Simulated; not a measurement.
# BePd: energy and pressure over a range of volumes, part 2 of 2

Aim: scale the cell of BePd up and down at fixed shape and fractional positions, and get the equilibrium volume and bulk modulus with LAPW, PAW and all-electron datasets made for the crystal.

DFT PBE; a database cell (COD). «Crystal datasets» are all-electron PAW datasets made for this crystal. The steps go on from the part before.

## (7) Volume × 1.025, LAPW

Contents of input.yaml:

```yaml
crystal:
  lattice:
    - [2.8362489882, 0.0, 0.0]
    - [0.0, 2.8362489882, 0.0]
    - [0.0, 0.0, 2.8362489882]
  atoms:
    - { symbol: Be, position: [0.0, 0.0, 0.0] }
    - { symbol: Pd, position: [0.5, 0.5, 0.5] }
kpoints:
  mp_grid: { grid: [14, 14, 14] }
scf:
  occupations: { method: fermi_dirac, width: 0.03 }
hamiltonian:
  xc: pbe
  pseudopotentials: { kind: all_electron, lapw: { basis_error: 0.001 } }
output:
  forces: true
  stress: true
  eigenvalues: true
```

The program printed, cut to the lines that bear on the results:

```text
LAPW: plane waves up to 8.086 Å⁻¹, error target 1.0e-3 eV per atom; small_component_spin mean_spin; Be in spheres of 1.038 Å, 4 of its electrons in bands, Dirac shells []; Pd in spheres of 1.418 Å, 28 of its electrons in bands, Dirac shells []
[...]
Pseudopotentials: kind: all_electron
Pseudopotential: Be, LAPW, valence charge 4, Koelling and Harmon's equation, gaussian nucleus
Pseudopotential: Pd, LAPW, valence charge 28, Koelling and Harmon's equation, gaussian nucleus
Functional definition: PBE
[...]
Crystal: 2 atoms, lattice volume = 22.816 Å³
Basis set: ecut = 249.09690614639672 eV, 203 PW (Γ), exchange–correlation at level 2
Bands: 20, of which v1, the nominal top of the filled ones, is band 16 counted from 1 (15 counted from 0)
Symmetry: 48 space group operations
Space group: Pm-3m (ITA 221), of the structure as read, at distance tolerance 2.8e-5 Å
k-points: 120 of 2744
[...]
the basis was enlarged: its passes take 113.1 KiB over the memory plan, 1 of 1 planned eigensolver slots
[...]
SCF iter   7: F=-137709.750258 eV  HF=-137709.750258 eV  |F-HF|=4.43e-8  |Δ(HF+E_count)|=   7.19e-6  Δρ=8.62e-6  dr2=2.00e-8  ethr=5.45e-8  ⟨swp⟩=2.0  Hψ=6640  notcnv=0
[...]
SCF converged after 7 iterations
Free energy (F): -137709.750258 eV
[...]
E sigma→0 (E₀):  -137709.748806 eV
Entropy (-TS):   -0.002904 eV (-1.452 meV/atom)
Fermi energy:    17.647957 eV
[...]
--- Forces (eV/Å), atoms counted from 1 ---
  atom   1  Be     0.00000000    -0.00000000    -0.00000000
  atom   2  Pd     0.00000000    -0.00000000    -0.00000000
[...]
--- Stress (GPa, compression-positive) ---
       -1.404206       0.000000       0.000000
        0.000000      -1.404206       0.000000
        0.000000       0.000000      -1.404206
  P = ⅓ Tr σ = -1.4042 GPa (-14.042 kbar)
--- Band table (eV; the first three rows and the last of 120) ---
[... band rows left out ...]
[...]
```

Wall time 7.8 s (1 thread, shared host).

This run gives: pressure -1.40 GPa; no gap.

## (8) Volume × 1.025, PAW

Edit input.yaml of step 7 so:

```diff
@@ -14,3 +14,3 @@
   xc: pbe
-  pseudopotentials: { kind: all_electron, lapw: { basis_error: 0.001 } }
+  pseudopotentials: { kind: paw }
 output:
@@ -19 +19,2 @@
   eigenvalues: true
+  efg: { contact_densities: true }
```

The program printed, cut to the lines that bear on the results:

```text
Pd: output.efg is read without spin–orbit coupling, which moves field gradients at and beside such atoms by some per cent and up to a factor of two; PAW files take it under magnetization.noncollinear and magnetization.spin_orbit
[...]
[... 4 set-up lines as earlier in the session ...]
[...]
Crystal: 2 atoms, lattice volume = 22.816 Å³
Basis set: ecut = 420 eV, 461 PW (Γ), exchange–correlation on 40×40×40 points (8 copies of the dense FFT grid, shifted against one another)
Bands: 14, of which v1, the nominal top of the filled ones, is band 10 counted from 1 (9 counted from 0)
[... 2 set-up lines as earlier in the session ...]
k-points: 120 of 2744
[...]
--- Forces (eV/Å), atoms counted from 1 ---
  atom   1  Be    -0.00000000    -0.00000000     0.00000000
  atom   2  Pd     0.00000000    -0.00000000    -0.00000000
[...]
--- Stress (GPa, compression-positive) ---
       -1.367863      -0.000000       0.000000
       -0.000000      -1.367863       0.000000
        0.000000       0.000000      -1.367863
  P = ⅓ Tr σ = -1.3679 GPa (-13.679 kbar)
--- PAW observables at the nuclei: V_zz in 10²¹ V/m², potentials from the cell's mean, atoms counted from 1 ---
  atom   1  Be V_zz =    -0.000000   η = 0.0000   by run symmetry: forbidden
            electrostatic potential = -250.789477 V   contact ρ = 238.716857 e/Å³
  atom   2  Pd V_zz =    +0.000000   η = 0.0000   by run symmetry: forbidden
            electrostatic potential = -7250.701222 V   contact ρ = 865663.327046 e/Å³
--- Band table (eV; the first three rows and the last of 120) ---
  k-point 0: bands = ["-68.9357", "-34.5791", "-34.5791", "-34.5791", "6.9184", "10.9945", "10.9945", "14.1144", "14.1144", "14.1144", "21.7205", "21.7205", "21.7205", "30.4519"]
[...]
```

Run time: 1.8 s. Hardware: 1 thread, shared host.

Read from it: pressure -1.37 GPa; no gap.

## (9) Volume × 1.05, LAPW

Contents of input.yaml:

```yaml
crystal:
  lattice:
    - [2.8591229517, 0.0, 0.0]
    - [0.0, 2.8591229517, 0.0]
    - [0.0, 0.0, 2.8591229517]
  atoms:
    - { symbol: Be, position: [0.0, 0.0, 0.0] }
    - { symbol: Pd, position: [0.5, 0.5, 0.5] }
kpoints:
  mp_grid: { grid: [14, 14, 14] }
scf:
  occupations: { method: fermi_dirac, width: 0.03 }
hamiltonian:
  xc: pbe
  pseudopotentials: { kind: all_electron, lapw: { basis_error: 0.001 } }
output:
  forces: true
  stress: true
  eigenvalues: true
```

The program printed, cut to the lines that bear on the results:

```text
LAPW: plane waves up to 8.013 Å⁻¹, error target 1.0e-3 eV per atom; small_component_spin mean_spin; Be in spheres of 1.047 Å, 4 of its electrons in bands, Dirac shells []; Pd in spheres of 1.430 Å, 28 of its electrons in bands, Dirac shells []
[...]
[... 4 set-up lines as earlier in the session ...]
[...]
Crystal: 2 atoms, lattice volume = 23.372 Å³
Basis set: ecut = 244.60597879313795 eV, 203 PW (Γ), exchange–correlation at level 2
Bands: 20, of which v1, the nominal top of the filled ones, is band 16 counted from 1 (15 counted from 0)
[... 1 set-up line as earlier in the session ...]
Space group: Pm-3m (ITA 221), of the structure as read, at distance tolerance 2.9e-5 Å
k-points: 120 of 2744
[...]
SCF iter   1: F=—  HF=-137712.745404 eV  |F-HF|=—  |Δ(HF+E_count)|=         —  Δρ=9.03e-2  dr2=2.65e0  ethr=8.27e-3  ⟨swp⟩=2.0  Hψ=15357  notcnv=0
[...]
SCF iter   8: F=-137709.738594 eV  HF=-137709.738594 eV  |F-HF|=1.28e-8  |Δ(HF+E_count)|=   8.25e-8  Δρ=4.40e-6  dr2=6.92e-9  ethr=3.55e-10  ⟨swp⟩=2.3  Hψ=6700  notcnv=0
[...]
SCF converged after 8 iterations
Free energy (F): -137709.738594 eV
[...]
E sigma→0 (E₀):  -137709.737163 eV
Entropy (-TS):   -0.002861 eV (-1.431 meV/atom)
Fermi energy:    17.109282 eV
[...]
--- Forces (eV/Å), atoms counted from 1 ---
  atom   1  Be    -0.00000000     0.00000000     0.00000000
  atom   2  Pd     0.00000000     0.00000000     0.00000000
[...]
--- Stress (GPa, compression-positive) ---
       -5.216126      -0.000000      -0.000000
       -0.000000      -5.216126       0.000000
       -0.000000       0.000000      -5.216126
  P = ⅓ Tr σ = -5.2161 GPa (-52.161 kbar)
--- Band table (eV; the first three rows and the last of 120) ---
[... band rows left out ...]
[...]
```

Run time: 8.3 s. Hardware: 1 thread, shared host.

This run gives: pressure -5.22 GPa; no gap.

## (10) Volume × 1.05, PAW

Edit input.yaml of step 9 so:

```diff
@@ -14,3 +14,3 @@
   xc: pbe
-  pseudopotentials: { kind: all_electron, lapw: { basis_error: 0.001 } }
+  pseudopotentials: { kind: paw }
 output:
@@ -19 +19,2 @@
   eigenvalues: true
+  efg: { contact_densities: true }
```

The program printed, cut to the lines that bear on the results:

```text
Pd: output.efg is read without spin–orbit coupling, which moves field gradients at and beside such atoms by some per cent and up to a factor of two; PAW files take it under magnetization.noncollinear and magnetization.spin_orbit
[...]
[... 4 set-up lines as earlier in the session ...]
[...]
Crystal: 2 atoms, lattice volume = 23.372 Å³
Basis set: ecut = 420 eV, 461 PW (Γ), exchange–correlation on 40×40×40 points (8 copies of the dense FFT grid, shifted against one another)
Bands: 14, of which v1, the nominal top of the filled ones, is band 10 counted from 1 (9 counted from 0)
[... 2 set-up lines as earlier in the session ...]
k-points: 120 of 2744
[...]
--- Forces (eV/Å), atoms counted from 1 ---
  atom   1  Be    -0.00000000     0.00000000    -0.00000000
  atom   2  Pd     0.00000000     0.00000000     0.00000000
[...]
--- Stress (GPa, compression-positive) ---
       -5.179977      -0.000000      -0.000000
       -0.000000      -5.179977       0.000000
        0.000000       0.000000      -5.179977
  P = ⅓ Tr σ = -5.1800 GPa (-51.800 kbar)
--- PAW observables at the nuclei: V_zz in 10²¹ V/m², potentials from the cell's mean, atoms counted from 1 ---
  atom   1  Be V_zz =    +0.000000   η = 0.0000   by run symmetry: forbidden
            electrostatic potential = -250.175994 V   contact ρ = 238.688697 e/Å³
  atom   2  Pd V_zz =    -0.000000   η = 0.0000   by run symmetry: forbidden
            electrostatic potential = -7250.226523 V   contact ρ = 865661.179417 e/Å³
--- Band table (eV; the first three rows and the last of 120) ---
  k-point 0: bands = ["-69.3509", "-34.9993", "-34.9993", "-34.9993", "6.5942", "10.6613", "10.6613", "13.6613", "13.6613", "13.6613", "21.1782", "21.1782", "21.1782", "29.7687"]
[...]
```

It took 1.9 s on 1 thread, shared host.

In short: pressure -5.18 GPa; no gap.

## (11) Volume × 1.05, crystal datasets

Edit input.yaml of step 10 so:

```diff
@@ -14,3 +14,3 @@
   xc: pbe
-  pseudopotentials: { kind: paw }
+  pseudopotentials: { kind: all_electron, datasets: crystal }
 output:
```

The program printed, cut to the lines that bear on the results:

```text
[...]
Pd: output.efg is read without spin–orbit coupling, which moves field gradients at and beside such atoms by some per cent and up to a factor of two; PAW files take it under magnetization.noncollinear and magnetization.spin_orbit
[...]
[... 1 set-up line as earlier in the session ...]
Pseudopotential: Be, paw, valence charge 2, recommended cutoff 260 eV (normal), Koelling and Harmon's equation, gaussian nucleus
Pseudopotential: Pd, paw, valence charge 18, recommended cutoff 260 eV (normal), Koelling and Harmon's equation, gaussian nucleus
[... 1 set-up line as earlier in the session ...]
[...]
Crystal: 2 atoms, lattice volume = 23.372 Å³
Basis set: ecut = 260 eV, 251 PW (Γ), exchange–correlation on 32×32×32 points (8 copies of the dense FFT grid, shifted against one another)
Bands: 10, of which v1, the nominal top of the filled ones, is band 6 counted from 1 (5 counted from 0)
[... 1 set-up line as earlier in the session ...]
[...]
--- Forces (eV/Å), atoms counted from 1 ---
  atom   1  Be    -0.00000000    -0.00000000     0.00000000
  atom   2  Pd     0.00000000    -0.00000000    -0.00000000
[...]
--- Stress (GPa, compression-positive) ---
       -5.214161      -0.000000       0.000000
        0.000000      -5.214161       0.000000
       -0.000000       0.000000      -5.214161
  P = ⅓ Tr σ = -5.2142 GPa (-52.142 kbar)
  It holds what live shells' own plane waves past their cutoff add
--- PAW observables at the nuclei: V_zz in 10²¹ V/m², potentials from the cell's mean, atoms counted from 1 ---
  atom   1  Be V_zz =    +0.000000   η = 0.0000   by run symmetry: forbidden
            electrostatic potential = -250.310705 V   contact ρ = 238.721708 e/Å³
  atom   2  Pd V_zz =    +0.000000   η = 0.0000   by run symmetry: forbidden
            electrostatic potential = -7250.318247 V   contact ρ = 865670.825779 e/Å³
--- Band table (eV; the first three rows and the last of 120) ---
  k-point 0: bands = ["7.8253", "11.8891", "11.8891", "14.8918", "14.8918", "14.8918", "22.4091", "22.4091"]
[...]
```

It took 4.4 s on 1 thread, shared host.

In short: pressure -5.21 GPa; no gap.

## (12) All volumes together

The rows at scale 1 come from earlier runs of the unscaled cell with the same settings.

| method | volume (Å³/atom) | F above the lowest (meV/atom) | pressure (GPa) |
| --- | --- | --- | --- |
| LAPW | 10.573 | 29.5 | 13.75 |
| LAPW | 10.851 | 10.7 | 7.99 |
| LAPW | 11.130 | 1.3 | 2.97 |
| LAPW | 11.408 | 0.0 | -1.40 |
| LAPW | 11.686 | 5.8 | -5.22 |
| PAW | 10.573 | 29.6 | 13.78 |
| PAW | 10.851 | 10.8 | 8.02 |
| PAW | 11.130 | 1.3 | 3.01 |
| PAW | 11.408 | 0.0 | -1.37 |
| PAW | 11.686 | 5.8 | -5.18 |
| crystal datasets | 10.573 | – | 13.75 |
| crystal datasets | 11.130 | – | 2.97 |
| crystal datasets | 11.686 | – | -5.21 |

## (13) Results

What follows sums up all 2 parts.

| quantity | value |
| --- | --- |
| equilibrium volume (LAPW) | 11.314 Å³/atom |
| bulk modulus (LAPW) | 174 GPa |
| its pressure derivative (LAPW) | 4.6 |
| equilibrium volume (PAW) | 11.317 Å³/atom |
| bulk modulus (PAW) | 174 GPa |
| its pressure derivative (PAW) | 4.6 |

**Reading.** By LAPW, the pressure vanishes at 11.31 Å³/atom (+1.7 % from the starting cell) and the bulk modulus there is 174 GPa (Birch-Murnaghan, third order). PAW's volume lies +0.02 % and its modulus less than 0.1 % from LAPW's. No thermal or zero-point expansion is included.
